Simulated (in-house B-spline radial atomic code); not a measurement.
**Ra¹⁰⁺: binding energies from hole states**

How much more does a second hole in Ra¹⁰⁺ cost because of the first?

The numbers are computed with in-house B-spline radial atomic code version 1 (Dirac-Hartree-Fock, average of configuration, Fermi nucleus, basis-set limit), except any that are marked as measured or tabulated.

### Step 1. What is computed

```
element       : radium (Z = 88)
charge        : +10
electrons     : 78
configuration : [Xe] 4f14 5d10
Hamiltonian   : Dirac-Coulomb
nucleus       : Fermi, rms radius 5.721 fm
```

Outer shells as boxes (Hund's rule):

[Xe] 4f14 5d10
```
[Xe] core
4f [↑↓][↑↓][↑↓][↑↓][↑↓][↑↓][↑↓]
5d [↑↓][↑↓][↑↓][↑↓][↑↓]
```

The run's settings:

```ini
Z = 88
electrons = 78.0
configuration = [Xe] 4f14 5d10
hamiltonian = dirac
method = hf
spin_polarised = False
nucleus = fermi
rms_radius = 5.7211
mass_number = 226
atomic_mass = 226.025408186
speed_of_light = 137.035999084
```

This reference run was done before. Its total energy is -25004.136091 hartree, and its levels are (the highest eight at most):

| orbital | occupation | energy (eV) | <r> (bohr) |
| --- | --- | --- | --- |
| 4d5/2 | 6 | -762.99 | 0.3870 |
| 4f5/2 | 6 | -441.75 | 0.3834 |
| 4f7/2 | 8 | -433.32 | 0.3889 |
| 5s1/2 | 2 | -401.53 | 0.7363 |
| 5p1/2 | 2 | -342.98 | 0.7694 |
| 5p3/2 | 4 | -302.35 | 0.8408 |
| 5d3/2 | 4 | -212.53 | 0.9443 |
| 5d5/2 | 6 | -206.44 | 0.9707 |

Single holes known from earlier runs (ΔSCF): 2s 19471.0 eV, 2p1/2 18716.1 eV, 2p3/2 15641.9 eV, 3p1/2 4653.46 eV, 4d3/2 787.52 eV, 4f5/2 431.93 eV, 4f7/2 423.74 eV.

### Step 2. The 2p1/2 and 4d3/2 holes

In configurations, a minus sign after the shell means j = l − 1/2 and a plus sign j = l + 1/2; the count of electrons follows.

The settings differ from step 1 so:

```diff
@@ -1,4 +1,4 @@
 Z = 88
-electrons = 78.0
-configuration = [Xe] 4f14 5d10
+electrons = 76.0
+configuration = 1s2 2s2 2p-1 2p+4 3s2 3p6 3d10 4s2 4p6 4d-3 4d+6 4f14 5s2 5p6 5d10
 hamiltonian = dirac
```

Results of the run (chosen fields of its result record, rounded):

```text
{
  "status": "converged",
  "iterations": 9,
  "energy [hartree]": {"total": -24285.3190034, "kinetic": 28872.6705808, "nuclear": -61363.7116478, "coulomb": 8603.62772405, "exact_exchange": -397.905660443},
  "breit [hartree]": {"gaunt": 32.31709, "retardation": -3.433724, "frequency_dependence": -0.8145044},
  "qed [hartree]": {"self_energy": 27.91844, "uehling": -6.503133, "wichmann_kroll": 0.3278053},
  "recoil [hartree]": 0.03661447,
  "total_with_corrections [hartree]": -24235.4704149,
  "orbitals [hartree, bohr; first row names the columns]": [
    ["name", "occ", "eps", "<r>"],
    ["1s1/2", 2.0, -3873.0886, 0.014554],
    ["2s1/2", 2.0, -730.4814, 0.060184],
    ["2p1/2", 1.0, -706.31992, 0.049215],
    ["2p3/2", 4.0, -590.86519, 0.058558],
    ["3s1/2", 2.0, -191.3229, 0.15574],
    ["3p1/2", 2.0, -179.00781, 0.14652],
    ["3p3/2", 4.0, -152.73309, 0.16366],
    ["3d3/2", 4.0, -133.11188, 0.14157],
    ["3d5/2", 6.0, -127.8064, 0.1464],
    ["4s1/2", 2.0, -54.449917, 0.33886],
    ["4p1/2", 2.0, -48.743962, 0.3377],
    ["4p3/2", 4.0, -42.023893, 0.37039],
    ["4d3/2", 3.0, -33.012059, 0.37],
    ["4d5/2", 6.0, -31.749214, 0.3777],
    ["4f5/2", 6.0, -19.600712, 0.36965],
    ["4f7/2", 8.0, -19.383738, 0.37465],
    ["5s1/2", 2.0, -17.2064, 0.71377],
    ["5p1/2", 2.0, -14.976162, 0.74182],
    ["5p3/2", 4.0, -13.365257, 0.80653],
    ["5d3/2", 4.0, -9.8695826, 0.88805],
    ["5d5/2", 6.0, -9.6338476, 0.91146]
  ],
  "sum_r [bohr^k]": {"-1": 697.4177, "1": 29.72105, "2": 19.82542},
  "energy_minus_base [hartree]": 718.817087,
  "energy_minus_base_with_corrections [hartree]": 715.687289
}
```

Wall time 1.3 s (1 thread, shared host).

energy_minus_base is the energy less that of the reference run.

### Step 3. The 2s and 4f7/2 holes

The run's settings:

```ini
Z = 88
electrons = 76.0
configuration = 1s2 2s1 2p6 3s2 3p6 3d10 4s2 4p6 4d10 4f-6 4f+7 5s2 5p6 5d10
hamiltonian = dirac
method = hf
spin_polarised = False
nucleus = fermi
rms_radius = 5.7211
mass_number = 226
atomic_mass = 226.025408186
speed_of_light = 137.035999084
```

From the record:

```text
{
  "status": "converged",
  "iterations": 9,
  "energy [hartree]": {"total": -24271.2193159, "kinetic": 28845.3703721, "nuclear": -61349.1278368, "coulomb": 8630.59010281, "exact_exchange": -398.051953994},
  "breit [hartree]": {"gaunt": 33.74384, "retardation": -3.598942, "frequency_dependence": -0.834436},
  "qed [hartree]": {"self_energy": 26.36155, "uehling": -6.149353, "wichmann_kroll": 0.311342},
  "recoil [hartree]": 0.03377892,
  "total_with_corrections [hartree]": -24221.3515412,
  "orbitals [hartree, bohr; first row names the columns]": [
    ["name", "occ", "eps", "<r>"],
    ["1s1/2", 2.0, -3868.172, 0.014565],
    ["2s1/2", 1.0, -730.39617, 0.060402],
    ["2p1/2", 2.0, -702.63431, 0.049064],
    ["2p3/2", 4.0, -588.3377, 0.058667],
    ["3s1/2", 2.0, -190.87424, 0.15588],
    ["3p1/2", 2.0, -179.04999, 0.14674],
    ["3p3/2", 4.0, -152.42406, 0.16388],
    ["3d3/2", 4.0, -133.17867, 0.14147],
    ["3d5/2", 6.0, -127.551, 0.14659],
    ["4s1/2", 2.0, -54.401431, 0.33918],
    ["4p1/2", 2.0, -48.967956, 0.33767],
    ["4p3/2", 4.0, -41.953867, 0.37072],
    ["4d3/2", 4.0, -33.057376, 0.36765],
    ["4d5/2", 6.0, -31.631196, 0.37813],
    ["4f5/2", 6.0, -19.75294, 0.36914],
    ["4f7/2", 7.0, -19.379428, 0.37444],
    ["5s1/2", 2.0, -17.183175, 0.71447],
    ["5p1/2", 2.0, -14.990537, 0.74141],
    ["5p3/2", 4.0, -13.346669, 0.80744],
    ["5d3/2", 4.0, -9.8893945, 0.88872],
    ["5d5/2", 6.0, -9.61998, 0.91268]
  ],
  "sum_r [bohr^k]": {"-1": 697.2457, "1": 29.71289, "2": 19.82706},
  "energy_minus_base [hartree]": 732.916775,
  "energy_minus_base_with_corrections [hartree]": 729.806163
}
```

Wall time 1.3 s (1 thread, shared host).

### Step 4. The 2p3/2 and 4d3/2 holes

The settings differ from step 3 so:

```diff
@@ -2,3 +2,3 @@
 electrons = 76.0
-configuration = 1s2 2s1 2p6 3s2 3p6 3d10 4s2 4p6 4d10 4f-6 4f+7 5s2 5p6 5d10
+configuration = 1s2 2s2 2p-2 2p+3 3s2 3p6 3d10 4s2 4p6 4d-3 4d+6 4f14 5s2 5p6 5d10
 hamiltonian = dirac
```

From the record:

```text
{
  "status": "converged",
  "iterations": 9,
  "energy [hartree]": {"total": -24398.2592698, "kinetic": 29291.4369877, "nuclear": -61914.2994957, "coulomb": 8625.22124975, "exact_exchange": -400.61801157},
  "breit [hartree]": {"gaunt": 33.48746, "retardation": -3.428324, "frequency_dependence": -0.6433865},
  "qed [hartree]": {"self_energy": 27.88103, "uehling": -6.554086, "wichmann_kroll": 0.3308246},
  "recoil [hartree]": 0.03595197,
  "total_with_corrections [hartree]": -24347.1497933,
  "orbitals [hartree, bohr; first row names the columns]": [
    ["name", "occ", "eps", "<r>"],
    ["1s1/2", 2.0, -3868.4886, 0.014559],
    ["2s1/2", 2.0, -729.33255, 0.060235],
    ["2p1/2", 2.0, -703.98575, 0.049053],
    ["2p3/2", 3.0, -589.91154, 0.05888],
    ["3s1/2", 2.0, -191.15079, 0.15585],
    ["3p1/2", 2.0, -179.15834, 0.14663],
    ["3p3/2", 4.0, -152.41417, 0.1637],
    ["3d3/2", 4.0, -133.25385, 0.14149],
    ["3d5/2", 6.0, -127.58307, 0.14662],
    ["4s1/2", 2.0, -54.411899, 0.33904],
    ["4p1/2", 2.0, -48.776046, 0.33764],
    ["4p3/2", 4.0, -41.954676, 0.37077],
    ["4d3/2", 3.0, -33.048156, 0.36981],
    ["4d5/2", 6.0, -31.706022, 0.37808],
    ["4f5/2", 6.0, -19.61883, 0.36951],
    ["4f7/2", 8.0, -19.398949, 0.37455],
    ["5s1/2", 2.0, -17.198549, 0.71406],
    ["5p1/2", 2.0, -14.984953, 0.74158],
    ["5p3/2", 4.0, -13.350493, 0.80727],
    ["5d3/2", 4.0, -9.8778619, 0.8875],
    ["5d5/2", 6.0, -9.6264579, 0.91218]
  ],
  "sum_r [bohr^k]": {"-1": 703.6749, "1": 29.72107, "2": 19.83626},
  "energy_minus_base [hartree]": 605.876821,
  "energy_minus_base_with_corrections [hartree]": 604.007911
}
```

It took 1.3 s on 1 thread, shared host.

### Step 5. The 2p1/2 and 3p1/2 holes

The run's settings:

```ini
Z = 88
electrons = 76.0
configuration = 1s2 2s2 2p-1 2p+4 3s2 3p-1 3p+4 3d10 4s2 4p6 4d10 4f14 5s2 5p6 5d10
hamiltonian = dirac
method = hf
spin_polarised = False
nucleus = fermi
rms_radius = 5.7211
mass_number = 226
atomic_mass = 226.025408186
speed_of_light = 137.035999084
```

From the record:

```text
{
  "status": "converged",
  "iterations": 15,
  "energy [hartree]": {"total": -24140.8304873, "kinetic": 28649.6189833, "nuclear": -60929.8053626, "coulomb": 8530.65570048, "exact_exchange": -391.299808411},
  "breit [hartree]": {"gaunt": 31.67713, "retardation": -3.371914, "frequency_dependence": -0.8232595},
  "qed [hartree]": {"self_energy": 27.85335, "uehling": -6.491686, "wichmann_kroll": 0.3270809},
  "recoil [hartree]": 0.0368258,
  "total_with_corrections [hartree]": -24091.6229649,
  "orbitals [hartree, bohr; first row names the columns]": [
    ["name", "occ", "eps", "<r>"],
    ["1s1/2", 2.0, -3877.4488, 0.014552],
    ["2s1/2", 2.0, -733.39974, 0.060142],
    ["2p1/2", 1.0, -666.21449, 0.046904],
    ["2p3/2", 4.0, -593.84105, 0.058507],
    ["3s1/2", 2.0, -192.51762, 0.15538],
    ["3p1/2", 1.0, -224.76701, 0.14898],
    ["3p3/2", 4.0, -154.17773, 0.16309],
    ["3d3/2", 4.0, -134.57277, 0.14075],
    ["3d5/2", 6.0, -129.55089, 0.14571],
    ["4s1/2", 2.0, -54.853244, 0.33735],
    ["4p1/2", 2.0, -49.230485, 0.33562],
    ["4p3/2", 4.0, -42.342667, 0.3684],
    ["4d3/2", 4.0, -33.339954, 0.3651],
    ["4d5/2", 6.0, -32.040892, 0.37494],
    ["4f5/2", 6.0, -19.975341, 0.36519],
    ["4f7/2", 8.0, -19.660165, 0.36979],
    ["5s1/2", 2.0, -17.251516, 0.71173],
    ["5p1/2", 2.0, -15.01567, 0.73955],
    ["5p3/2", 4.0, -13.402863, 0.80404],
    ["5d3/2", 4.0, -9.9187415, 0.88545],
    ["5d5/2", 6.0, -9.6652914, 0.90798]
  ],
  "sum_r [bohr^k]": {"-1": 692.4868, "1": 29.76722, "2": 19.74931},
  "energy_minus_base [hartree]": 863.305603,
  "energy_minus_base_with_corrections [hartree]": 859.534739
}
```

Wall time 1.8 s (1 thread, shared host).

### Step 6. The 2p1/2 and 4f5/2 holes

The run's settings:

```ini
Z = 88
electrons = 76.0
configuration = 1s2 2s2 2p-1 2p+4 3s2 3p6 3d10 4s2 4p6 4d10 4f-5 4f+8 5s2 5p6 5d10
hamiltonian = dirac
method = hf
spin_polarised = False
nucleus = fermi
rms_radius = 5.7211
mass_number = 226
atomic_mass = 226.025408186
speed_of_light = 137.035999084
```

From the record:

```text
{
  "status": "converged",
  "iterations": 9,
  "energy [hartree]": {"total": -24298.6518944, "kinetic": 28888.8010533, "nuclear": -61395.6064054, "coulomb": 8607.07639474, "exact_exchange": -398.922937026},
  "breit [hartree]": {"gaunt": 32.35306, "retardation": -3.436813, "frequency_dependence": -0.8137374},
  "qed [hartree]": {"self_energy": 27.91734, "uehling": -6.50281, "wichmann_kroll": 0.3277895},
  "recoil [hartree]": 0.03665565,
  "total_with_corrections [hartree]": -24248.770411,
  "orbitals [hartree, bohr; first row names the columns]": [
    ["name", "occ", "eps", "<r>"],
    ["1s1/2", 2.0, -3872.7201, 0.014554],
    ["2s1/2", 2.0, -730.21846, 0.060192],
    ["2p1/2", 1.0, -706.05592, 0.049224],
    ["2p3/2", 4.0, -590.58389, 0.058568],
    ["3s1/2", 2.0, -191.30171, 0.15578],
    ["3p1/2", 2.0, -178.95707, 0.14655],
    ["3p3/2", 4.0, -152.72067, 0.16371],
    ["3d3/2", 4.0, -133.06351, 0.14141],
    ["3d5/2", 6.0, -127.76724, 0.14647],
    ["4s1/2", 2.0, -54.500007, 0.33882],
    ["4p1/2", 2.0, -48.894185, 0.33766],
    ["4p3/2", 4.0, -42.047439, 0.37032],
    ["4d3/2", 4.0, -32.922128, 0.36787],
    ["4d5/2", 6.0, -31.747773, 0.37765],
    ["4f5/2", 5.0, -19.700683, 0.36936],
    ["4f7/2", 8.0, -19.400824, 0.37432],
    ["5s1/2", 2.0, -17.204656, 0.71378],
    ["5p1/2", 2.0, -14.978423, 0.7417],
    ["5p3/2", 4.0, -13.36262, 0.80664],
    ["5d3/2", 4.0, -9.8766792, 0.88951],
    ["5d5/2", 6.0, -9.6309007, 0.9117]
  ],
  "sum_r [bohr^k]": {"-1": 697.7801, "1": 29.7157, "2": 19.81599},
  "energy_minus_base [hartree]": 705.484196,
  "energy_minus_base_with_corrections [hartree]": 702.387293
}
```

Run time: 1.3 s. Hardware: 1 thread, shared host.

### Step 7. Results

| two holes | ΔSCF (eV) | less the two single holes (eV) |
| --- | --- | --- |
| 2p1/2 and 4d3/2 | 19560.0 | 56.37 |
| 2s and 4f7/2 | 19943.7 | 48.93 |
| 2p3/2 and 4d3/2 | 16486.7 | 57.32 |
| 2p1/2 and 3p1/2 | 23491.7 | 122.16 |
| 2p1/2 and 4f5/2 | 19197.2 | 49.16 |

**Reading.** Two holes cost more than the sum of each, because the second electron leaves a more charged ion. The excess runs from 48.9 eV (2s and 4f7/2) to 122.2 eV (2p1/2 and 3p1/2); it tends to be largest where both holes are compact. Two partly filled shells share a symmetry and can mix in the average, which may lower the energy, in these hole states: 2p1/2 and 3p1/2. Values are for the free ion, measured from the vacuum level.
